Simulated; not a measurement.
# ZrCrF6: magnetic order and moments, part 2 of 3

The task, for ZrCrF6: find which magnetic order is lowest.

DFT PBE, scalar-relativistic, plane waves, PAW for the base; runs at other levels say so in their headings and inputs. Earlier steps stand in the parts before. Steps at another level of theory say so in their titles or inputs.

### Step 4. Relaxing from the start: ferromagnetic

input.yaml

```yaml
crystal:
  lattice:
    - [0.0, 4.158821, 4.158821]
    - [4.158821, 0.0, 4.158821]
    - [4.158821, 4.158821, 0.0]
  atoms:
    - { symbol: Zr, position: [0.5, 0.5, 0.5] }
    - { symbol: Cr, position: [0.0, 0.0, 0.0], spin: 3.0 }
    - { symbol: F, position: [0.745651, 0.254349, 0.745651] }
    - { symbol: F, position: [0.254349, 0.254349, 0.745651] }
    - { symbol: F, position: [0.254349, 0.745651, 0.254349] }
    - { symbol: F, position: [0.254349, 0.745651, 0.745651] }
    - { symbol: F, position: [0.745651, 0.254349, 0.254349] }
    - { symbol: F, position: [0.745651, 0.745651, 0.254349] }
basis:
  ecutwfc: 420
kpoints:
  mp_grid: { grid: [8, 8, 8] }
hamiltonian:
  xc: pbe
scf:
  occupations: { method: gaussian, width: 0.1 }
  lower_state_search: "off"
output:
  forces: true
  stress: true
  eigenvalues: true
  populations: true
magnetization:
  spin_polarized: true
relax:
  adjacent_minimum: "off"
  f_tol: 0.01
  max_steps: 60
  cell: { stress_tol: 0.05 }
```

On the command line:

```bash
dft run input.yaml --threads 2 --pin off --max-ram 5120MiB --backend cpu --events-out ev --progress --plain --runs-dir out
```

The program printed:

```text
Warning: RAYON_NUM_THREADS=2 ignored (pool sized by the plan → 2); use --threads N
Engine: dft, aarch64-unknown-linux-gnu
Pseudopotentials: kind: paw
Pseudopotential: Zr, paw, valence charge 12, recommended cutoff 420 eV (normal), Zr.paw
Pseudopotential: Cr, paw, valence charge 14, recommended cutoff 420 eV (normal), Cr.paw
Pseudopotential: F, paw, valence charge 7, recommended cutoff 420 eV (normal), F.paw
Functional definition: PBE
  parameter kappa = 0.804
  parameter beta = 0.06672455060314922
  exchange = pbe_x(kappa = kappa, mu = beta*pi^2/3)
  correlation = pbe_c(beta = beta)
Crystal: 8 atoms, lattice volume = 143.860 Å³
Basis set: ecut = 420 eV, 2741 PW (Γ), exchange–correlation on 80×80×80 points (8 copies of the dense FFT grid, shifted against one another)
Bands: 44, of which v1, the nominal top of the filled ones, is band 34 counted from 1 (33 counted from 0)
Symmetry: 48 space group operations
Space group: Fm-3m (ITA 225), of the structure as read, at distance tolerance 5.2e-5 Å
Magnetic group: BNS 225.116 (UNI 1618), of the structure as read, at distance tolerance 5.2e-5 Å
k-points: 29 of 512
Non-local potential: Zr, projectors of the file, l = 0: 3, l = 1: 2, l = 2: 2, l = 3: 2
Non-local potential: Cr, projectors of the file, l = 0: 3, l = 1: 2, l = 2: 3, l = 3: 1
Non-local potential: F, projectors of the file, l = 0: 2, l = 1: 2, l = 2: 1
PAW form: soft (Blöchl's): semilocal exchange-correlation on the pseudo side does not see the compensation charge
PAW one-centre angular grid: Zr, 590 points (default); XC on 64 Gauss nodes
PAW one-centre angular grid: Cr, 590 points (default); XC on 64 Gauss nodes
PAW one-centre angular grid: F, 110 points (default); XC on 64 Gauss nodes
Initial density: superposition of atomic densities (chi_scale 0.1, normalization cell, long waves kept (reshape's long-wave potential 0.02 eV rms))
Starting moments: Σ|m| = 3 μB on 1 of 8 sites
Initial wavefunctions: pseudopotential atomic-orbital guess
Functional: x = pbe(κ = 0.804, μ = 0.2195149727645171), c = pbe(β = 0.06672455060314922)
SCF iter   1: F=—  HF=-12425.197117 eV  |F-HF|=—  |Δ(HF+E_count)|=         —  Δρ=1.04e-1 (↑1.04e-1 ↓5.47e-2)  dr2=3.15e1  dr2_m=1.98e0  M=4.000 μB ∫|m|=4.044 μB  β_m=0.30  ethr=3.10e-3  ⟨swp⟩=5.6  Hψ=9361  notcnv=0  defer=11
preconditioner: auto → none  [metal: Δε(μ)=0.036 eV  Ē_g=11.139 eV  σ=0.100 eV  W_gap=0.20  n_scr=26 (ndim 8)  ℏωp=22.3 eV  f_vac=0.254  D(μ)=2.44/eV (n_scr^D=14)  sad-step TF]
SCF iter   2: F=—  HF=-12420.535741 eV  |F-HF|=—  |Δ(HF+E_count)|=    4.66e0  Δρ=4.04e-2 (↑4.04e-2 ↓2.40e-2)  dr2=2.30e0  dr2_m=1.07e0  M=4.000 μB ∫|m|=4.026 μB  β_m=0.30  ethr=3.10e-3  ⟨swp⟩=3.0  Hψ=5765  notcnv=0  defer=156
SCF iter   3: F=—  HF=-12420.206106 eV  |F-HF|=—  |Δ(HF+E_count)|=   3.30e-1  Δρ=2.55e-2 (↑2.55e-2 ↓1.72e-2)  dr2=6.36e-1  dr2_m=5.12e-1  M=4.000 μB ∫|m|=4.027 μB  β_m=0.30  ethr=3.10e-3  ⟨swp⟩=2.1  Hψ=3612  notcnv=0  defer=184
SCF iter   4: F=—  HF=-12420.228392 eV  |F-HF|=—  |Δ(HF+E_count)|=   2.23e-2  Δρ=1.40e-2 (↑1.18e-2 ↓1.40e-2)  dr2=5.48e-2  dr2_m=1.96e-1  M=4.000 μB ∫|m|=4.027 μB  β_m=0.30  ethr=9.36e-4  ⟨swp⟩=3.0  Hψ=5556  notcnv=0  defer=187
SCF iter   5: F=—  HF=-12420.297503 eV  |F-HF|=—  |Δ(HF+E_count)|=   6.91e-2  Δρ=1.00e-2 (↑8.13e-3 ↓1.00e-2)  dr2=1.37e-2  dr2_m=1.02e-1  M=4.000 μB ∫|m|=4.031 μB  β_m=0.30  ethr=8.06e-5  ⟨swp⟩=2.0  Hψ=4921  notcnv=0  defer=189
Mixer restart at iter 5: flushing history
spin-set hold released at iteration 5 (the charge has settled, or the pull on large starting moments outlasts its swing): the magnetisation degrees of freedom join the quasi-Newton model from the next iteration; the mixer history was flushed
SCF iter   6: F=—  HF=-12420.327928 eV  |F-HF|=—  |Δ(HF+E_count)|=   3.04e-2  Δρ=7.01e-3 (↑6.16e-3 ↓7.01e-3)  dr2=5.15e-3  dr2_m=5.44e-2  M=4.000 μB ∫|m|=4.034 μB  β_m=0.65  ethr=2.02e-5  ⟨swp⟩=2.0  Hψ=3579  notcnv=0  defer=189
SCF iter   7: F=—  HF=-12420.364017 eV  |F-HF|=—  |Δ(HF+E_count)|=   3.61e-2  Δρ=1.56e-3 (↑1.56e-3 ↓6.94e-4)  dr2=5.93e-3  dr2_m=3.68e-4  M=4.000 μB ∫|m|=4.042 μB  β_m=0.54  ethr=7.57e-6  ⟨swp⟩=2.0  Hψ=4678  notcnv=0  defer=189
SCF iter   8: F=—  HF=-12420.362358 eV  |F-HF|=—  |Δ(HF+E_count)|=   1.66e-3  Δρ=3.11e-4 (↑3.11e-4 ↓1.07e-4)  dr2=2.69e-4  dr2_m=2.16e-5  M=4.000 μB ∫|m|=4.043 μB  β_m=0.51  ethr=7.57e-6  ⟨swp⟩=2.0  Hψ=4866  notcnv=0  defer=189
SCF iter   9: F=—  HF=-12420.362254 eV  |F-HF|=—  |Δ(HF+E_count)|=   1.05e-4  Δρ=7.20e-5 (↑7.20e-5 ↓4.51e-5)  dr2=1.11e-5  dr2_m=2.96e-6  M=4.000 μB ∫|m|=4.043 μB  β_m=0.56  ethr=3.96e-7  ⟨swp⟩=2.0  Hψ=4138  notcnv=0  defer=189
SCF iter  10: F=—  HF=-12420.362057 eV  |F-HF|=—  |Δ(HF+E_count)|=   1.97e-4  Δρ=5.58e-5 (↑2.92e-5 ↓5.58e-5)  dr2=8.08e-6  dr2_m=3.84e-7  M=4.000 μB ∫|m|=4.043 μB  β_m=0.46  ethr=1.63e-8  ⟨swp⟩=2.0  Hψ=4407  notcnv=0  defer=189
SCF iter  11: F=—  HF=-12420.362055 eV  |F-HF|=—  |Δ(HF+E_count)|=   2.02e-6  Δρ=1.42e-5 (↑1.42e-5 ↓1.18e-5)  dr2=1.23e-7  dr2_m=1.69e-7  M=4.000 μB ∫|m|=4.043 μB  β_m=0.58  ethr=1.19e-8  ⟨swp⟩=2.0  Hψ=3503  notcnv=0  defer=189
SCF iter  12: F=-12420.362055 eV  HF=-12420.362055 eV  |F-HF|=1.22e-8  |Δ(HF+E_count)|=   6.66e-8  Δρ=6.03e-6 (↑4.86e-6 ↓6.03e-6)  dr2=9.39e-9  dr2_m=3.51e-8  M=4.000 μB ∫|m|=4.043 μB  ethr=1.47e-10  ⟨swp⟩=9.9  Hψ=9337  notcnv=0
SCF 1 converged in 12 iterations: F = -12420.362055 eV  dr2 = 9.39e-9
relax step   1: F+E_penalty+E_count = -12420.36205512 eV  Δ(F+E_penalty+E_count) = +0.000e0 eV  max|allowed force component| = 1.398e-1 eV/Å  Δτ_max = 0.0000 Å  P = -1.978 GPa  Ω = 143.860 Å³  (12 SCF iters, dr2 threshold 1.00e-7 eV, accepted)
Crystal: 8 atoms, lattice volume = 141.294 Å³
Basis set: ecut = 420 eV, 2733 PW (Γ), exchange–correlation on 80×80×80 points (8 copies of the dense FFT grid, shifted against one another)
Initial density: handed on by an earlier stage of this run
Starting moments: Σ|m| = 3 μB on 1 of 8 sites; this step starts from the density that it was given
Initial wavefunctions: those handed on with the density
iter 1 solved again at ethr=1.06e-5 eV; its pass at ethr=3.10e-3 eV (dr2=7.19e-3 eV) is discarded
SCF iter   1: F=—  HF=-12420.391383 eV  |F-HF|=—  |Δ(HF+E_count)|=         —  Δρ=1.12e-3 (↑1.12e-3 ↓7.63e-4)  dr2=7.18e-3  dr2_m=1.46e-4  M=4.000 μB ∫|m|=4.041 μB  β_m=0.30  ethr=1.06e-5  ⟨swp⟩=1.5  Hψ=10339  notcnv=0
preconditioner: auto → none  [metal: Δε(μ)=0.031 eV  Ē_g=13.548 eV  σ=0.100 eV  W_gap=0.17  n_scr=26 (ndim 8)  ℏωp=22.5 eV  f_vac=0.319  D(μ)=5.13/eV (n_scr^D=50)]
SCF iter   2: F=—  HF=-12420.388953 eV  |F-HF|=—  |Δ(HF+E_count)|=   2.43e-3  Δρ=5.90e-4 (↑5.90e-4 ↓4.63e-4)  dr2=1.27e-3  dr2_m=4.22e-5  M=4.000 μB ∫|m|=4.041 μB  β_m=0.38  ethr=1.06e-5  ⟨swp⟩=1.7  Hψ=2957  notcnv=0
SCF iter   3: F=—  HF=-12420.388489 eV  |F-HF|=—  |Δ(HF+E_count)|=   4.65e-4  Δρ=2.55e-4 (↑2.55e-4 ↓1.95e-4)  dr2=1.36e-4  dr2_m=1.49e-5  M=4.000 μB ∫|m|=4.041 μB  β_m=0.43  ethr=1.87e-6  ⟨swp⟩=2.9  Hψ=4695  notcnv=0
SCF iter   4: F=—  HF=-12420.388462 eV  |F-HF|=—  |Δ(HF+E_count)|=   2.65e-5  Δρ=1.27e-4 (↑1.27e-4 ↓7.78e-5)  dr2=1.45e-5  dr2_m=4.52e-6  M=4.000 μB ∫|m|=4.041 μB  β_m=0.51  ethr=2.00e-7  ⟨swp⟩=2.4  Hψ=4009  notcnv=0
SCF iter   5: F=-12420.388468 eV  HF=-12420.388467 eV  |F-HF|=5.66e-7  |Δ(HF+E_count)|=   5.18e-6  Δρ=2.09e-5 (↑2.09e-5 ↓1.99e-5)  dr2=3.83e-7  dr2_m=2.42e-7  M=4.000 μB ∫|m|=4.041 μB  ethr=1.18e-9  ⟨swp⟩=4.5  Hψ=10813  notcnv=0
SCF 2 converged in 5 iterations: F = -12420.388468 eV  dr2 = 3.83e-7
relax step   2: F+E_penalty+E_count = -12420.38846787 eV  Δ(F+E_penalty+E_count) = -2.641e-2 eV  max|allowed force component| = 6.986e-2 eV/Å  Δτ_max = 0.0029 Å  P = -0.184 GPa  Ω = 141.294 Å³  energy of the carried Pulay correction = +8.245e-3 eV  (5 SCF iters, dr2 threshold 8.00e-7 eV, accepted)
Crystal: 8 atoms, lattice volume = 140.755 Å³
iter 1 solved again at ethr=4.59e-7 eV; its pass at ethr=3.10e-3 eV (dr2=3.12e-4 eV) is discarded
SCF iter   1: F=—  HF=-12420.391504 eV  |F-HF|=—  |Δ(HF+E_count)|=         —  Δρ=2.78e-4 (↑2.78e-4 ↓2.52e-4)  dr2=2.57e-4  dr2_m=6.12e-6  M=4.000 μB ∫|m|=4.041 μB  β_m=0.30  ethr=4.59e-7  ⟨swp⟩=2.0  Hψ=10217  notcnv=0
preconditioner: auto → none  [metal: Δε(μ)=0.031 eV  Ē_g=13.601 eV  σ=0.100 eV  W_gap=0.17  n_scr=26 (ndim 8)  ℏωp=22.6 eV  f_vac=0.320  D(μ)=5.09/eV (n_scr^D=50)]
SCF iter   2: F=—  HF=-12420.391445 eV  |F-HF|=—  |Δ(HF+E_count)|=   5.95e-5  Δρ=2.12e-4 (↑2.12e-4 ↓1.55e-4)  dr2=4.16e-5  dr2_m=1.11e-5  M=4.000 μB ∫|m|=4.041 μB  β_m=0.34  ethr=3.78e-7  ⟨swp⟩=2.0  Hψ=3663  notcnv=0
SCF iter   3: F=—  HF=-12420.391444 eV  |F-HF|=—  |Δ(HF+E_count)|=   1.47e-6  Δρ=1.35e-4 (↑1.35e-4 ↓1.02e-4)  dr2=1.32e-5  dr2_m=5.02e-6  M=4.000 μB ∫|m|=4.041 μB  β_m=0.57  ethr=6.12e-8  ⟨swp⟩=1.4  Hψ=3314  notcnv=0
SCF iter   4: F=—  HF=-12420.391448 eV  |F-HF|=—  |Δ(HF+E_count)|=   4.45e-6  Δρ=3.23e-5 (↑3.23e-5 ↓1.69e-5)  dr2=2.02e-6  dr2_m=3.59e-7  M=4.000 μB ∫|m|=4.041 μB  β_m=0.55  ethr=1.94e-8  ⟨swp⟩=2.4  Hψ=4318  notcnv=0
SCF iter   5: F=—  HF=-12420.391448 eV  |F-HF|=—  |Δ(HF+E_count)|=   1.56e-7  Δρ=1.12e-5 (↑1.12e-5 ↓1.10e-5)  dr2=4.09e-7  dr2_m=3.28e-8  M=4.000 μB ∫|m|=4.041 μB  β_m=0.48  ethr=2.98e-9  ⟨swp⟩=2.2  Hψ=3897  notcnv=0
SCF iter   6: F=-12420.391448 eV  HF=-12420.391448 eV  |F-HF|=1.52e-9  |Δ(HF+E_count)|=   8.07e-8  Δρ=3.20e-6 (↑3.20e-6 ↓2.58e-6)  dr2=9.71e-9  dr2_m=7.31e-9  M=4.000 μB ∫|m|=4.041 μB  ethr=4.49e-10  ⟨swp⟩=4.2  Hψ=7134  notcnv=0
SCF 3 converged in 6 iterations: F = -12420.391448 eV  dr2 = 9.71e-9
relax step   3: F+E_penalty+E_count = -12420.39144775 eV  Δ(F+E_penalty+E_count) = -2.980e-3 eV  max|allowed force component| = 1.570e-2 eV/Å  Δτ_max = 0.0035 Å  P = -0.014 GPa  Ω = 140.755 Å³  energy of the carried Pulay correction = +9.997e-3 eV  (6 SCF iters, dr2 threshold 3.05e-7 eV, accepted)
[... 9 lines left out ...]
relax step   4: F+E_penalty+E_count = -12420.39178328 eV  Δ(F+E_penalty+E_count) = -3.355e-4 eV  max|allowed force component| = 4.591e-6 eV/Å  Δτ_max = 0.0009 Å  P = +0.000 GPa  Ω = 140.665 Å³  energy of the carried Pulay correction = +1.029e-2 eV  (5 SCF iters, dr2 threshold 1.54e-8 eV, accepted)
[... 10 lines left out ...]
relax step   5: F+E_penalty+E_count = -12420.38298340 eV  Δ(F+E_penalty+E_count) = +8.800e-3 eV  max|allowed force component| = 3.617e-4 eV/Å  Δτ_max = 0.0000 Å  P = -0.141 GPa  Ω = 140.665 Å³  stress off target by 1.41e-1 GPa  SCF on the basis re-selected at this cell (its energy is not comparable with the rows above)  (7 SCF iters)
[... 10 lines left out ...]
relax step   6: F+E_penalty+E_count = -12420.38394673 eV  Δ(F+E_penalty+E_count) = -9.633e-4 eV  max|allowed force component| = 2.580e-4 eV/Å  Δτ_max = 0.0006 Å  P = +0.000 GPa  Ω = 140.403 Å³  energy of the carried Pulay correction = +8.468e-4 eV  (5 SCF iters, dr2 threshold 4.98e-8 eV, accepted)
iter 1 solved again at ethr=4.64e-8 eV; its pass at ethr=3.10e-3 eV (dr2=3.15e-5 eV) is discarded
SCF iter   1: F=—  HF=-12420.382890 eV  |F-HF|=—  |Δ(HF+E_count)|=         —  Δρ=1.04e-5 (↑1.03e-5 ↓1.04e-5)  dr2=9.90e-8  dr2_m=4.01e-9  M=4.000 μB ∫|m|=4.041 μB  β_m=0.30  ethr=4.64e-8  ⟨swp⟩=3.1  Hψ=16633  notcnv=0
preconditioner: auto → none  [metal: Δε(μ)=0.031 eV  Ē_g=13.620 eV  σ=0.100 eV  W_gap=0.17  n_scr=26 (ndim 8)  ℏωp=22.6 eV  f_vac=0.320  D(μ)=5.05/eV (n_scr^D=50)]
SCF iter   2: F=—  HF=-12420.382888 eV  |F-HF|=—  |Δ(HF+E_count)|=   1.94e-6  Δρ=7.04e-6 (↑7.04e-6 ↓6.86e-6)  dr2=3.64e-8  dr2_m=3.32e-9  M=4.000 μB ∫|m|=4.041 μB  β_m=0.52  ethr=1.46e-10  ⟨swp⟩=2.5  Hψ=4526  notcnv=0
SCF iter   3: F=—  HF=-12420.382888 eV  |F-HF|=—  |Δ(HF+E_count)|=   3.04e-8  Δρ=2.40e-6 (↑2.40e-6 ↓1.88e-6)  dr2=1.96e-8  dr2_m=2.91e-10  M=4.000 μB ∫|m|=4.041 μB  β_m=0.45  ethr=5.35e-11  ⟨swp⟩=2.2  Hψ=4055  notcnv=0
SCF iter   4: F=—  HF=-12420.382888 eV  |F-HF|=—  |Δ(HF+E_count)|=   2.57e-9  Δρ=5.53e-7 (↑5.53e-7 ↓4.36e-7)  dr2=2.75e-10  dr2_m=9.59e-11  M=4.000 μB ∫|m|=4.041 μB  β_m=0.48  ethr=2.88e-11  ⟨swp⟩=2.1  Hψ=3848  notcnv=0
SCF iter   5: F=-12420.382888 eV  HF=-12420.382888 eV  |F-HF|=1.27e-11  |Δ(HF+E_count)|=  1.93e-10  Δρ=2.06e-7 (↑2.06e-7 ↓1.83e-7)  dr2=4.07e-11  dr2_m=1.88e-11  M=4.000 μB ∫|m|=4.041 μB  ethr=1.00e-12  ⟨swp⟩=4.7  Hψ=7556  notcnv=0
SCF 7 converged in 5 iterations: F = -12420.382888 eV  dr2 = 4.07e-11
relax step   7: F+E_penalty+E_count = -12420.38288789 eV  Δ(F+E_penalty+E_count) = +1.059e-3 eV  max|allowed force component| = 2.640e-4 eV/Å  Δτ_max = 0.0000 Å  P = -0.007 GPa  Ω = 140.403 Å³  stress off target by 7.09e-3 GPa  SCF on the basis re-selected at this cell (its energy is not comparable with the rows above)  (5 SCF iters)
basis re-selected at this cell: Δ(F+E_penalty+E_count) = +1.059e-3 eV, ΔP = -0.007 GPa vs the last step (what re-selecting the basis moved, of the pressure what is left beyond the Pulay correction that the steps carried, after the strain that the cell walked since its last selection, with what the two solves' SCF thresholds leave and, on support functions, any second-order correction that the steps lacked; it is no measure of the basis error at this ecutwfc). This SCF's stress stands 7.09e-3 GPa from its target on what of the cell is left free (relax.cell.stress_tol is 5.00e-2 GPa) and its largest allowed force component is 2.64e-4 eV/Å (relax.f_tol is 1.00e-2 eV/Å): within both
SCF converged after 5 iterations
Magnetization: 4.0000 μB (36.0000 up, 32.0000 down)
Absolute magnetization: 4.0443 μB (∫|ρ↑−ρ↓|, with the PAW one-centre terms)
Spin contamination: 0.0098 ħ² per cell (⟨S²⟩ above its minimum at these occupations)
Per-site moments (μB) at R_I (Å): [(0.039714531846527734, 0.8368778809090726), (3.209099712004794, 0.8647820093603681), (0.011430740068398403, 0.8368778809090726), (0.011430740068398611, 0.8368778809090727), (0.011430740068398611, 0.8368778809090727), (0.01143074006839834, 0.8368778809090726), (0.011430740068398516, 0.8368778809090727), (0.011430740068398523, 0.8368778809090726)]
Free energy (F): -12420.382888 eV
Harris-Foulkes:  -12420.382888 eV  (|F-HF|=1.27e-11)
Internal energy: -12420.357636 eV  (E = F + TS)
E sigma→0 (E₀):  -12420.370262 eV
Entropy (-TS):   -0.025252 eV (-3.156 meV/atom)
Fermi energy:    5.133638 eV
--- Per-component energies (eV) ---
  E_band       = -890.648668
  E_kinetic    = 1909.226815
  E_local      = -8054.994540  (includes V_loc(G=0)·N_el)
  E_nonlocal   = 601.865215
  E_hartree    = 3175.229679
  E_xc         = -776.177915
  E_vxc        = -976.958816  (∫ρ·V_xc dr)
  E_paw        = -5355.603450  (= ΣΔE_a)
  E_vpaw       = -720.259345  (= ΣTr[D̂ρ^β])
  E_aug_tail   = 0.012708  (compensation charges beyond the density's cutoff)
  E_ewald      = -3919.916147
  E_smearing   = -0.025252  (= −TS)
  E_closure    = -0.000000  (closes the sum)
  Σ components = -12420.382888   (vs F -12420.382888, Δ=0.00e0)
--- Forces (eV/Å), atoms counted from 1 ---
  atom   1  Zr     0.00000000    -0.00000000     0.00000000
  atom   2  Cr    -0.00000000     0.00000000    -0.00000000
  atom   3  F      0.00000000     0.00026400     0.00000000
  atom   4  F     -0.00000000    -0.00000000    -0.00026400
  atom   5  F     -0.00000000    -0.00026400    -0.00000000
  atom   6  F      0.00026400    -0.00000000    -0.00000000
  atom   7  F     -0.00026400     0.00000000     0.00000000
  atom   8  F      0.00000000     0.00000000     0.00026400
  max |Σ_I F_I| component: 3.18e-18 eV/Å
--- Stress (GPa, compression-positive) ---
       -0.007093      -0.000000      -0.000000
       -0.000000      -0.007093      -0.000000
       -0.000000      -0.000000      -0.007093
  P = ⅓ Tr σ = -0.0071 GPa (-0.071 kbar)
--- Band table (eV; the first three rows and the last of 58) ---
  k-point 0 ↑: bands = ["-68.2576", "-46.5330", "-39.6533", "-39.6533", "-39.6533", "-25.0499", "-25.0499", "-25.0499", "-20.4198", "-20.2353", "-20.2353", "-19.4396", "-19.4396", "-19.4396", "-3.6978", "-3.6093", "-3.6093", "-2.6350", "-2.6350", "-2.6350", "-2.1543", "-2.1543", "-2.1543", "-1.0500", "-1.0500", "-1.0500", "-1.0198", "-1.0198", "-1.0198", "-0.4951", "-0.4951", "-0.4951", "3.5048", "3.5048", "3.5048", "4.8586", "4.8586", "6.6483", "6.6483", "6.6483", "7.0155", "10.5625", "10.5625", "11.3761"]
  k-point 1 ↑: bands = ["-68.2576", "-46.5330", "-39.6533", "-39.6533", "-39.6533", "-25.0513", "-25.0500", "-25.0500", "-20.3987", "-20.2355", "-20.2355", "-19.4616", "-19.4394", "-19.4394", "-3.6352", "-3.5830", "-3.5830", "-2.6111", "-2.5923", "-2.5923", "-2.1945", "-2.1618", "-2.1618", "-1.1455", "-1.1123", "-1.1123", "-1.0414", "-1.0414", "-1.0017", "-0.5253", "-0.5253", "-0.5148", "3.5342", "3.5370", "3.5370", "4.9243", "4.9243", "6.6260", "6.6360", "6.6360", "7.1755", "10.4669", "10.4669", "11.3688"]
  k-point 2 ↑: bands = ["-68.2576", "-46.5330", "-39.6533", "-39.6533", "-39.6533", "-25.0546", "-25.0502", "-25.0502", "-20.3432", "-20.2360", "-20.2360", "-19.5191", "-19.4388", "-19.4388", "-3.5150", "-3.5150", "-3.4583", "-2.5606", "-2.4693", "-2.4693", "-2.2898", "-2.1896", "-2.1896", "-1.3926", "-1.3127", "-1.3127", "-1.0433", "-1.0433", "-0.9506", "-0.6107", "-0.6107", "-0.5706", "3.6039", "3.6138", "3.6138", "5.0859", "5.0859", "6.5699", "6.6053", "6.6053", "7.6304", "10.2428", "10.2428", "10.9718"]
  k-point 28 ↓: bands = ["-64.3735", "-46.4802", "-35.8440", "-35.8440", "-35.8440", "-24.9951", "-24.9928", "-24.9928", "-20.3239", "-20.2197", "-20.2089", "-19.4623", "-19.4136", "-19.4136", "-3.8584", "-3.3919", "-2.9487", "-2.3211", "-2.3211", "-2.2015", "-1.8629", "-1.8629", "-1.8340", "-1.3417", "-1.3417", "-1.2016", "-1.1780", "-1.1771", "-1.1622", "-1.1622", "-0.6727", "-0.6727", "6.5051", "6.5051", "6.6960", "7.3961", "7.4821", "7.4821", "7.7433", "7.8225", "9.4307", "10.1706", "10.2779", "10.2779"]
--- Relaxed structure (5 steps of the walk, 5 accepted, 2 SCFs on fresh bases) ---
  F+E_penalty+E_count = -12420.38288789 eV   max|allowed force component| = 2.640e-4 eV/Å   (the final SCF, on the basis selected at the relaxed cell)
  cell:  # Å, volume = 140.4030 Å³
    - [8.59844030551131e-35, 4.125236097622887, 4.125236097622887]
    - [4.125236097622887, -1.5923037602798513e-36, 4.125236097622887]
    - [4.125236097622887, 4.125236097622887, -1.8311493243218525e-34]
  atoms:
    - { symbol: Zr, position: [0.5, 0.5, 0.5] }
    - { symbol: Cr, position: [4.8881138991323024e-20, -4.5622396391901464e-20, 1.9552455596528906e-20] }
    - { symbol: F, position: [0.745900454519311, 0.254099545480689, 0.7459004545193109] }
    - { symbol: F, position: [0.254099545480689, 0.254099545480689, 0.745900454519311] }
    - { symbol: F, position: [0.254099545480689, 0.745900454519311, 0.254099545480689] }
    - { symbol: F, position: [0.254099545480689, 0.745900454519311, 0.7459004545193109] }
    - { symbol: F, position: [0.745900454519311, 0.254099545480689, 0.254099545480689] }
    - { symbol: F, position: [0.745900454519311, 0.745900454519311, 0.254099545480689] }
--- Löwdin populations: 8 sites ---
  site symbol       q [e]    m [muB]
     0     Zr     10.1965     0.0879
     1     Cr     12.6703     3.7398
     2      F      7.4791     0.0157
     3      F      7.4791     0.0157
     4      F      7.4791     0.0157
     5      F      7.4791     0.0157
     6      F      7.4791     0.0157
     7      F      7.4791     0.0157
  spilling = 0.003806 (of n_electrons = 68.000000)
```

It took 82 s on 2 threads of Arm Neoverse V1, shared host; peak memory 0.62 GiB.

Relaxation path:

```
step  E - E(step 1) (eV/cell)  largest force component (eV/Å)  pressure (GPa)  volume (Å³)
   1                   0.0000                          0.1398           -1.98       143.86
   2                  -0.0264                          0.0699           -0.18       141.29
   3                  -0.0294                          0.0157           -0.01       140.75
   4                  -0.0297                          0.0000            0.00       140.67
   5                  -0.0209                          0.0004           -0.14       140.67
   6                  -0.0219                          0.0003            0.00       140.40
   7                  -0.0208                          0.0003           -0.01       140.40
```

Step 1 is the start. Steps 5, 7 each repeat the geometry before them on a plane-wave basis chosen anew, so the energy can jump there without any move.

Lengths and angles in the start's conventional setting:

|  | before | after | change |
| --- | --- | --- | --- |
| a (Å) | 8.318 | 8.250 | -0.8 % |
| b (Å) | 8.318 | 8.250 | -0.8 % |
| c (Å) | 8.318 | 8.250 | -0.8 % |
| volume (Å³/atom) | 17.98 | 17.55 | -2.4 % |
| shortest distance (Å) | 2.043 | 2.029 | -0.7 % |
| space group (0.01 Å) | Fm-3m | Fm-3m | same |

Forces and stress were held to the start's 48 operations: a distortion of lower symmetry was not tested.

Read-out: -1552.5463 eV/atom at zero smearing, volume 17.55 Å³/atom and no gap on the mesh. Site moments in spheres: Cr +3.21 μB; cell moment 4.00 μB.

(Part 2 of 3 ends here.)
